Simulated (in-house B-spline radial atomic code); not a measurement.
# Np³⁺: binding energies from hole states

How much more does a second hole in Np³⁺ cost because of the first?

Program: in-house B-spline radial atomic code version 1. Level of theory: Dirac-Hartree-Fock, average of configuration, Fermi nucleus, basis-set limit. These are calculated values, not measurements, unless marked.

**1. Starting point**

| Property | Result |
| --- | --- |
| element | neptunium (Z = 93) |
| charge | +3 |
| electrons | 90 |
| configuration | [Rn] 5f4 |
| Hamiltonian | Dirac-Coulomb |
| nucleus | Fermi, rms radius 5.744 fm |

The outer shells:

[Rn] 5f4
```
[Rn] core
5f [↑ ][↑ ][↑ ][↑ ][  ][  ][  ]
```

The boxes draw the filling by Hund's rule, which heavy ions in jj coupling don't follow; these runs average over all states of the configuration.

The run's settings:

```ini
Z = 93
electrons = 90.0
configuration = [Rn] 5f4
hamiltonian = dirac
method = hf
spin_polarised = False
nucleus = fermi
rms_radius = 5.743554869145866
mass_number = 237
atomic_mass = 237.04817164
speed_of_light = 137.035999084
```

From the earlier run of the reference: total energy -28845.574398 hartree. Levels, eight at most:

```csv
orbital,occupation,energy (eV),<r> (bohr)
5p3/2,4,-252.75,0.7588
5d3/2,4,-147.86,0.8491
5d5/2,6,-138.74,0.8767
6s1/2,2,-82.928,1.458
6p1/2,2,-60.362,1.602
6p3/2,4,-49.559,1.811
5f5/2,1.71429,-33.472,1.314
5f7/2,2.28571,-32.568,1.344
```

Single holes known from earlier runs (ΔSCF): 1s 119459.2 eV, 2p3/2 17700.6 eV, 3p1/2 5424.88 eV, 3p3/2 4484.54 eV, 4f7/2 434.31 eV, 5s 375.11 eV, 5p1/2 306.16 eV, 6p3/2 48.836 eV.

**2. The 1s and 5p1/2 holes**

In configurations, a minus sign after the shell means j = l − 1/2 and a plus sign j = l + 1/2; the count of electrons follows.

Settings: those of step 1 with these lines changed.

```diff
@@ -1,4 +1,4 @@
 Z = 93
-electrons = 90.0
-configuration = [Rn] 5f4
+electrons = 88.0
+configuration = 1s1 2s2 2p6 3s2 3p6 3d10 4s2 4p6 4d10 4f14 5s2 5p-1 5p+4 5d10 5f4 6s2 6p6
 hamiltonian = dirac
```

The program writes no log. Results of the run, from its result record (rounded, main fields):

```text
status: converged
scf [iteration, energy, orbital gradient]:
  - [1, -24424.1401085, 1.19]
  - [2, -24436.9638255, 0.667]
  - [3, -24442.7729602, 0.145]
  - [4, -24443.1117804, 0.0449]
  - [5, -24443.1381129, 0.0153]
  - [6, -24443.1428781, 0.00436]
  - [7, -24443.1431622, 0.000394]
  - [8, -24443.143166, 0.000107]
  - [9, -24443.1431662, 6.25e-06]
  - [10, -24443.1431662, 3.93e-07]
energy [hartree]: {"total": -24443.1431662, "kinetic": 29477.1193432, "nuclear": -63644.7661764, "coulomb": 10121.3567273, "exact_exchange": -396.853060309}
breit [hartree]: {"gaunt": 23.41547, "retardation": -3.113856, "frequency_dependence": -0.5854578}
qed [hartree]: {"self_energy": 22.40134, "uehling": -5.48808, "wichmann_kroll": 0.2955527}
total_with_corrections [hartree]: -24406.1838319
orbitals [hartree, bohr; first row names the columns]:
  - ["name", "occ", "eps", "<r>"]
  - ["1s1/2", 1.0, -4459.0261, 0.013416]
  - ["2s1/2", 2.0, -849.94051, 0.055097]
  - ["2p1/2", 2.0, -824.85767, 0.044385]
  - ["2p3/2", 4.0, -670.40577, 0.054734]
  - ["3s1/2", 2.0, -221.44162, 0.14318]
  - ["3p1/2", 2.0, -208.66414, 0.13404]
  - ["3p3/2", 4.0, -172.54477, 0.15253]
  - ["3d3/2", 4.0, -150.78032, 0.13142]
  - ["3d5/2", 6.0, -143.48006, 0.13692]
  - ["4s1/2", 2.0, -60.740499, 0.31032]
  - ["4p1/2", 2.0, -54.63887, 0.30791]
  - ["4p3/2", 4.0, -45.029259, 0.34257]
  - ["4d3/2", 4.0, -34.855813, 0.33821]
  - ["4d5/2", 6.0, -33.067383, 0.34903]
  - ["4f5/2", 6.0, -19.564309, 0.33644]
  - ["4f7/2", 8.0, -19.100132, 0.34181]
  - ["5s1/2", 2.0, -15.913534, 0.64377]
  - ["5p1/2", 1.0, -13.521891, 0.66927]
  - ["5p3/2", 4.0, -11.087885, 0.73778]
  - ["5d3/2", 4.0, -7.0173729, 0.81864]
  - ["5d5/2", 6.0, -6.7353026, 0.84097]
  - ["5f5/2", 1.7143, -2.5512698, 1.1308]
  - ["5f7/2", 2.2857, -2.5225684, 1.1443]
  - ["6s1/2", 2.0, -4.2681988, 1.3751]
  - ["6p1/2", 2.0, -3.3590727, 1.4834]
  - ["6p3/2", 4.0, -2.8839139, 1.6561]
sum_r [bohr^k]: {"-1": 684.4486, "1": 43.87378, "2": 43.77492}
energy_minus_base [hartree]: 4402.43123
energy_minus_base_with_corrections [hartree]: 4374.30699
```

It took 1.1 s on 1 thread, shared host.

energy_minus_base is the energy less that of the reference run.

**3. The 2p3/2 and 4f7/2 holes**

The run's settings:

```ini
Z = 93
electrons = 88.0
configuration = 1s2 2s2 2p-2 2p+3 3s2 3p6 3d10 4s2 4p6 4d10 4f-6 4f+7 5s2 5p6 5d10 5f4 6s2 6p6
hamiltonian = dirac
method = hf
spin_polarised = False
nucleus = fermi
rms_radius = 5.743554869145866
mass_number = 237
atomic_mass = 237.04817164
speed_of_light = 137.035999084
```

Results of the run:

```text
status: converged
scf [iteration, energy, orbital gradient]:
  - [1, -28157.060748, 1.38]
  - [2, -28170.6365805, 0.51]
  - [3, -28177.049001, 0.128]
  - [4, -28177.4231553, 0.0464]
  - [5, -28177.450729, 0.0159]
  - [6, -28177.4559507, 0.00447]
  - [7, -28177.4563267, 0.000515]
  - [8, -28177.4563322, 0.000114]
  - [9, -28177.4563325, 6.59e-06]
  - [10, -28177.4563325, 4.94e-07]
energy [hartree]: {"total": -28177.4563325, "kinetic": 34785.5277453, "nuclear": -72759.5076796, "coulomb": 10243.1906173, "exact_exchange": -446.667015539}
breit [hartree]: {"gaunt": 41.1027, "retardation": -4.191306, "frequency_dependence": -0.8454122}
qed [hartree]: {"self_energy": 35.31816, "uehling": -9.022697, "wichmann_kroll": 0.4860338}
total_with_corrections [hartree]: -28114.5703016
orbitals [hartree, bohr; first row names the columns]:
  - ["name", "occ", "eps", "<r>"]
  - ["1s1/2", 2.0, -4411.9759, 0.013435]
  - ["2s1/2", 2.0, -843.61751, 0.055427]
  - ["2p1/2", 2.0, -815.63655, 0.044821]
  - ["2p3/2", 3.0, -665.87236, 0.055303]
  - ["3s1/2", 2.0, -221.05679, 0.1437]
  - ["3p1/2", 2.0, -207.79067, 0.1348]
  - ["3p3/2", 4.0, -172.23797, 0.15297]
  - ["3d3/2", 4.0, -151.40864, 0.13168]
  - ["3d5/2", 6.0, -143.97305, 0.13718]
  - ["4s1/2", 2.0, -61.023164, 0.31053]
  - ["4p1/2", 2.0, -54.860913, 0.30812]
  - ["4p3/2", 4.0, -45.258557, 0.34266]
  - ["4d3/2", 4.0, -35.375932, 0.3372]
  - ["4d5/2", 6.0, -33.447179, 0.34796]
  - ["4f5/2", 6.0, -20.220131, 0.33327]
  - ["4f7/2", 7.0, -19.702049, 0.33833]
  - ["5s1/2", 2.0, -16.108018, 0.64173]
  - ["5p1/2", 2.0, -13.529671, 0.66382]
  - ["5p3/2", 4.0, -11.156397, 0.73514]
  - ["5d3/2", 4.0, -7.1866165, 0.80909]
  - ["5d5/2", 6.0, -6.7945744, 0.83529]
  - ["5f5/2", 1.7143, -2.6098439, 1.1083]
  - ["5f7/2", 2.2857, -2.5502889, 1.1308]
  - ["6s1/2", 2.0, -4.2684237, 1.3739]
  - ["6p1/2", 2.0, -3.3638922, 1.4843]
  - ["6p3/2", 4.0, -2.8822551, 1.656]
sum_r [bohr^k]: {"-1": 782.5182, "1": 43.94926, "2": 43.72045}
energy_minus_base [hartree]: 668.118065
energy_minus_base_with_corrections [hartree]: 665.920516
```

Run time: 1.1 s. Hardware: 1 thread, shared host.

**4. The 1s and 3p1/2 holes**

The run's settings:

```ini
Z = 93
electrons = 88.0
configuration = 1s1 2s2 2p6 3s2 3p-1 3p+4 3d10 4s2 4p6 4d10 4f14 5s2 5p6 5d10 5f4 6s2 6p6
hamiltonian = dirac
method = hf
spin_polarised = False
nucleus = fermi
rms_radius = 5.743554869145866
mass_number = 237
atomic_mass = 237.04817164
speed_of_light = 137.035999084
```

Results of the run:

```text
status: converged
scf [iteration, energy, orbital gradient]:
  - [1, -24226.2477811, 1.26]
  - [2, -24240.6404652, 0.694]
  - [3, -24248.8022085, 0.128]
  - [4, -24249.2134335, 0.0461]
  - [5, -24249.2390386, 0.0158]
  - [6, -24249.2446941, 0.00471]
  - [7, -24249.2448942, 0.000775]
  - [8, -24249.244906, 0.00011]
  - [9, -24249.2449062, 6.54e-06]
  - [10, -24249.2449062, 2.78e-07]
energy [hartree]: {"total": -24249.2449062, "kinetic": 29177.5048265, "nuclear": -63039.9649712, "coulomb": 10000.4369186, "exact_exchange": -387.221680138}
breit [hartree]: {"gaunt": 22.84932, "retardation": -3.061667, "frequency_dependence": -0.5940825}
qed [hartree]: {"self_energy": 22.33871, "uehling": -5.469386, "wichmann_kroll": 0.2942905}
total_with_corrections [hartree]: -24212.8533692
orbitals [hartree, bohr; first row names the columns]:
  - ["name", "occ", "eps", "<r>"]
  - ["1s1/2", 1.0, -4464.8749, 0.013414]
  - ["2s1/2", 2.0, -854.16942, 0.055055]
  - ["2p1/2", 2.0, -829.00758, 0.044393]
  - ["2p3/2", 4.0, -674.67932, 0.054682]
  - ["3s1/2", 2.0, -223.59256, 0.14282]
  - ["3p1/2", 1.0, -211.67777, 0.13405]
  - ["3p3/2", 4.0, -174.92425, 0.15195]
  - ["3d3/2", 4.0, -153.15756, 0.13078]
  - ["3d5/2", 6.0, -146.21818, 0.13623]
  - ["4s1/2", 2.0, -61.697529, 0.30833]
  - ["4p1/2", 2.0, -55.564874, 0.30513]
  - ["4p3/2", 4.0, -45.850925, 0.33984]
  - ["4d3/2", 4.0, -35.718628, 0.33463]
  - ["4d5/2", 6.0, -33.884512, 0.34508]
  - ["4f5/2", 6.0, -20.39219, 0.33041]
  - ["4f7/2", 8.0, -19.936471, 0.33511]
  - ["5s1/2", 2.0, -16.211805, 0.63832]
  - ["5p1/2", 2.0, -13.637532, 0.65954]
  - ["5p3/2", 4.0, -11.241095, 0.73069]
  - ["5d3/2", 4.0, -7.207183, 0.80573]
  - ["5d5/2", 6.0, -6.8251477, 0.83114]
  - ["5f5/2", 1.7143, -2.5955575, 1.1084]
  - ["5f7/2", 2.2857, -2.5493481, 1.1265]
  - ["6s1/2", 2.0, -4.2846648, 1.3687]
  - ["6p1/2", 2.0, -3.3805114, 1.4773]
  - ["6p3/2", 4.0, -2.8949057, 1.6487]
sum_r [bohr^k]: {"-1": 677.9451, "1": 43.94778, "2": 43.43331}
energy_minus_base [hartree]: 4596.32949
energy_minus_base_with_corrections [hartree]: 4567.63745
```

It took 1.1 s on 1 thread, shared host.

**5. The 2p3/2 and 6p3/2 holes**

The run's settings:

```ini
Z = 93
electrons = 88.0
configuration = 1s2 2s2 2p-2 2p+3 3s2 3p6 3d10 4s2 4p6 4d10 4f14 5s2 5p6 5d10 5f4 6s2 6p-2 6p+3
hamiltonian = dirac
method = hf
spin_polarised = False
nucleus = fermi
rms_radius = 5.743554869145866
mass_number = 237
atomic_mass = 237.04817164
speed_of_light = 137.035999084
```

Results of the run:

```text
status: converged
scf [iteration, energy, orbital gradient]:
  - [1, -28177.3980319, 1.44]
  - [2, -28187.6390639, 1.72]
  - [3, -28192.4952658, 0.376]
  - [4, -28192.7571361, 0.112]
  - [5, -28192.7773508, 0.0917]
  - [6, -28192.7811618, 0.0256]
  - [7, -28192.7809867, 0.0176]
  - [8, -28192.781277, 0.00572]
  - [9, -28192.7812928, 0.000211]
  - [10, -28192.7812929, 0.000118]
  - [11, -28192.7812929, 2.03e-06]
  - [12, -28192.7812929, 4.69e-07]
energy [hartree]: {"total": -28192.7812929, "kinetic": 34797.1232407, "nuclear": -72858.0823168, "coulomb": 10317.8579302, "exact_exchange": -449.680146885}
breit [hartree]: {"gaunt": 41.08624, "retardation": -4.188412, "frequency_dependence": -0.8437684}
qed [hartree]: {"self_energy": 35.31038, "uehling": -9.021447, "wichmann_kroll": 0.4859654}
total_with_corrections [hartree]: -28129.9137987
orbitals [hartree, bohr; first row names the columns]:
  - ["name", "occ", "eps", "<r>"]
  - ["1s1/2", 2.0, -4410.8848, 0.013435]
  - ["2s1/2", 2.0, -842.43551, 0.055424]
  - ["2p1/2", 2.0, -814.47558, 0.044818]
  - ["2p3/2", 3.0, -664.56907, 0.055566]
  - ["3s1/2", 2.0, -219.78877, 0.14371]
  - ["3p1/2", 2.0, -206.51155, 0.1348]
  - ["3p3/2", 4.0, -170.99086, 0.15301]
  - ["3d3/2", 4.0, -150.12508, 0.13168]
  - ["3d5/2", 6.0, -142.74672, 0.13724]
  - ["4s1/2", 2.0, -59.990657, 0.31133]
  - ["4p1/2", 2.0, -53.804313, 0.30903]
  - ["4p3/2", 4.0, -44.316851, 0.34395]
  - ["4d3/2", 4.0, -34.378328, 0.33894]
  - ["4d5/2", 6.0, -32.563239, 0.34973]
  - ["4f5/2", 6.0, -19.18557, 0.33659]
  - ["4f7/2", 8.0, -18.709506, 0.34184]
  - ["5s1/2", 2.0, -15.596861, 0.64812]
  - ["5p1/2", 2.0, -13.043309, 0.67152]
  - ["5p3/2", 4.0, -10.740453, 0.74591]
  - ["5d3/2", 4.0, -6.8290561, 0.82478]
  - ["5d5/2", 6.0, -6.4590071, 0.85106]
  - ["5f5/2", 1.7143, -2.3933601, 1.1703]
  - ["5f7/2", 2.2857, -2.3449146, 1.1899]
  - ["6s1/2", 2.0, -4.0966088, 1.3963]
  - ["6p1/2", 2.0, -3.2458821, 1.5152]
  - ["6p3/2", 3.0, -2.9200366, 1.6891]
sum_r [bohr^k]: {"-1": 783.5781, "1": 43.38269, "2": 42.67813}
energy_minus_base [hartree]: 652.793105
energy_minus_base_with_corrections [hartree]: 650.577019
```

It took 1.2 s on 1 thread, shared host.

**6. The 3p3/2 and 5s holes**

The run's settings:

```ini
Z = 93
electrons = 88.0
configuration = 1s2 2s2 2p6 3s2 3p-2 3p+3 3d10 4s2 4p6 4d10 4f14 5s1 5p6 5d10 5f4 6s2 6p6
hamiltonian = dirac
method = hf
spin_polarised = False
nucleus = fermi
rms_radius = 5.743554869145866
mass_number = 237
atomic_mass = 237.04817164
speed_of_light = 137.035999084
```

Results of the run:

```text
status: converged
scf [iteration, energy, orbital gradient]:
  - [1, -28647.1668819, 1.73]
  - [2, -28660.6145541, 0.651]
  - [3, -28665.5985295, 0.147]
  - [4, -28665.9259212, 0.047]
  - [5, -28665.9548219, 0.0162]
  - [6, -28665.9593091, 0.00525]
  - [7, -28665.9597836, 0.000415]
  - [8, -28665.9597874, 0.00013]
  - [9, -28665.9597876, 4.45e-06]
  - [10, -28665.9597876, 6.29e-07]
energy [hartree]: {"total": -28665.9597876, "kinetic": 35263.4737573, "nuclear": -73862.3780013, "coulomb": 10392.8975437, "exact_exchange": -459.953087362}
breit [hartree]: {"gaunt": 43.19345, "retardation": -4.520514, "frequency_dependence": -1.014288}
qed [hartree]: {"self_energy": 35.42229, "uehling": -9.00108, "wichmann_kroll": 0.4850486}
total_with_corrections [hartree]: -28601.3571322
orbitals [hartree, bohr; first row names the columns]:
  - ["name", "occ", "eps", "<r>"]
  - ["1s1/2", 2.0, -4400.4787, 0.013439]
  - ["2s1/2", 2.0, -837.31345, 0.055566]
  - ["2p1/2", 2.0, -807.24949, 0.044977]
  - ["2p3/2", 4.0, -658.26201, 0.055338]
  - ["3s1/2", 2.0, -218.37952, 0.14436]
  - ["3p1/2", 2.0, -205.09762, 0.13558]
  - ["3p3/2", 3.0, -170.26209, 0.15452]
  - ["3d3/2", 4.0, -148.85249, 0.13277]
  - ["3d5/2", 6.0, -141.65323, 0.13816]
  - ["4s1/2", 2.0, -60.208036, 0.31257]
  - ["4p1/2", 2.0, -54.008897, 0.31017]
  - ["4p3/2", 4.0, -44.569594, 0.34447]
  - ["4d3/2", 4.0, -34.645413, 0.34029]
  - ["4d5/2", 6.0, -32.885642, 0.35083]
  - ["4f5/2", 6.0, -19.755472, 0.33647]
  - ["4f7/2", 8.0, -19.259157, 0.34185]
  - ["5s1/2", 1.0, -15.977381, 0.64982]
  - ["5p1/2", 2.0, -13.243146, 0.67047]
  - ["5p3/2", 4.0, -10.934554, 0.74305]
  - ["5d3/2", 4.0, -7.0672361, 0.81901]
  - ["5d5/2", 6.0, -6.7013213, 0.84444]
  - ["5f5/2", 1.7143, -2.6035069, 1.1179]
  - ["5f7/2", 2.2857, -2.5518595, 1.1377]
  - ["6s1/2", 2.0, -4.2378275, 1.3798]
  - ["6p1/2", 2.0, -3.3450944, 1.4927]
  - ["6p3/2", 4.0, -2.8649294, 1.6654]
sum_r [bohr^k]: {"-1": 794.3765, "1": 43.90496, "2": 44.03383}
energy_minus_base [hartree]: 179.61461
energy_minus_base_with_corrections [hartree]: 179.133686
```

It took 1.1 s on 1 thread, shared host.

**7. Results**

| two holes | ΔSCF (eV) | less the two single holes (eV) |
| --- | --- | --- |
| 1s and 5p1/2 | 119796.3 | 30.93 |
| 2p3/2 and 4f7/2 | 18180.4 | 45.54 |
| 1s and 3p1/2 | 125072.5 | 188.46 |
| 2p3/2 and 6p3/2 | 17763.4 | 14.00 |
| 3p3/2 and 5s | 4887.56 | 27.91 |

Two holes cost more than the sum of each, because the second electron leaves a more charged ion. The excess runs from 14.0 eV (2p3/2 and 6p3/2) to 188.5 eV (1s and 3p1/2); it tends to be largest where both holes are compact. Two partly filled shells share a symmetry and can mix in the average, which may lower the energy, in these hole states: 2p3/2 and 4f7/2; 2p3/2 and 6p3/2; 4f7/2. Values are for the free ion, measured from the vacuum level.
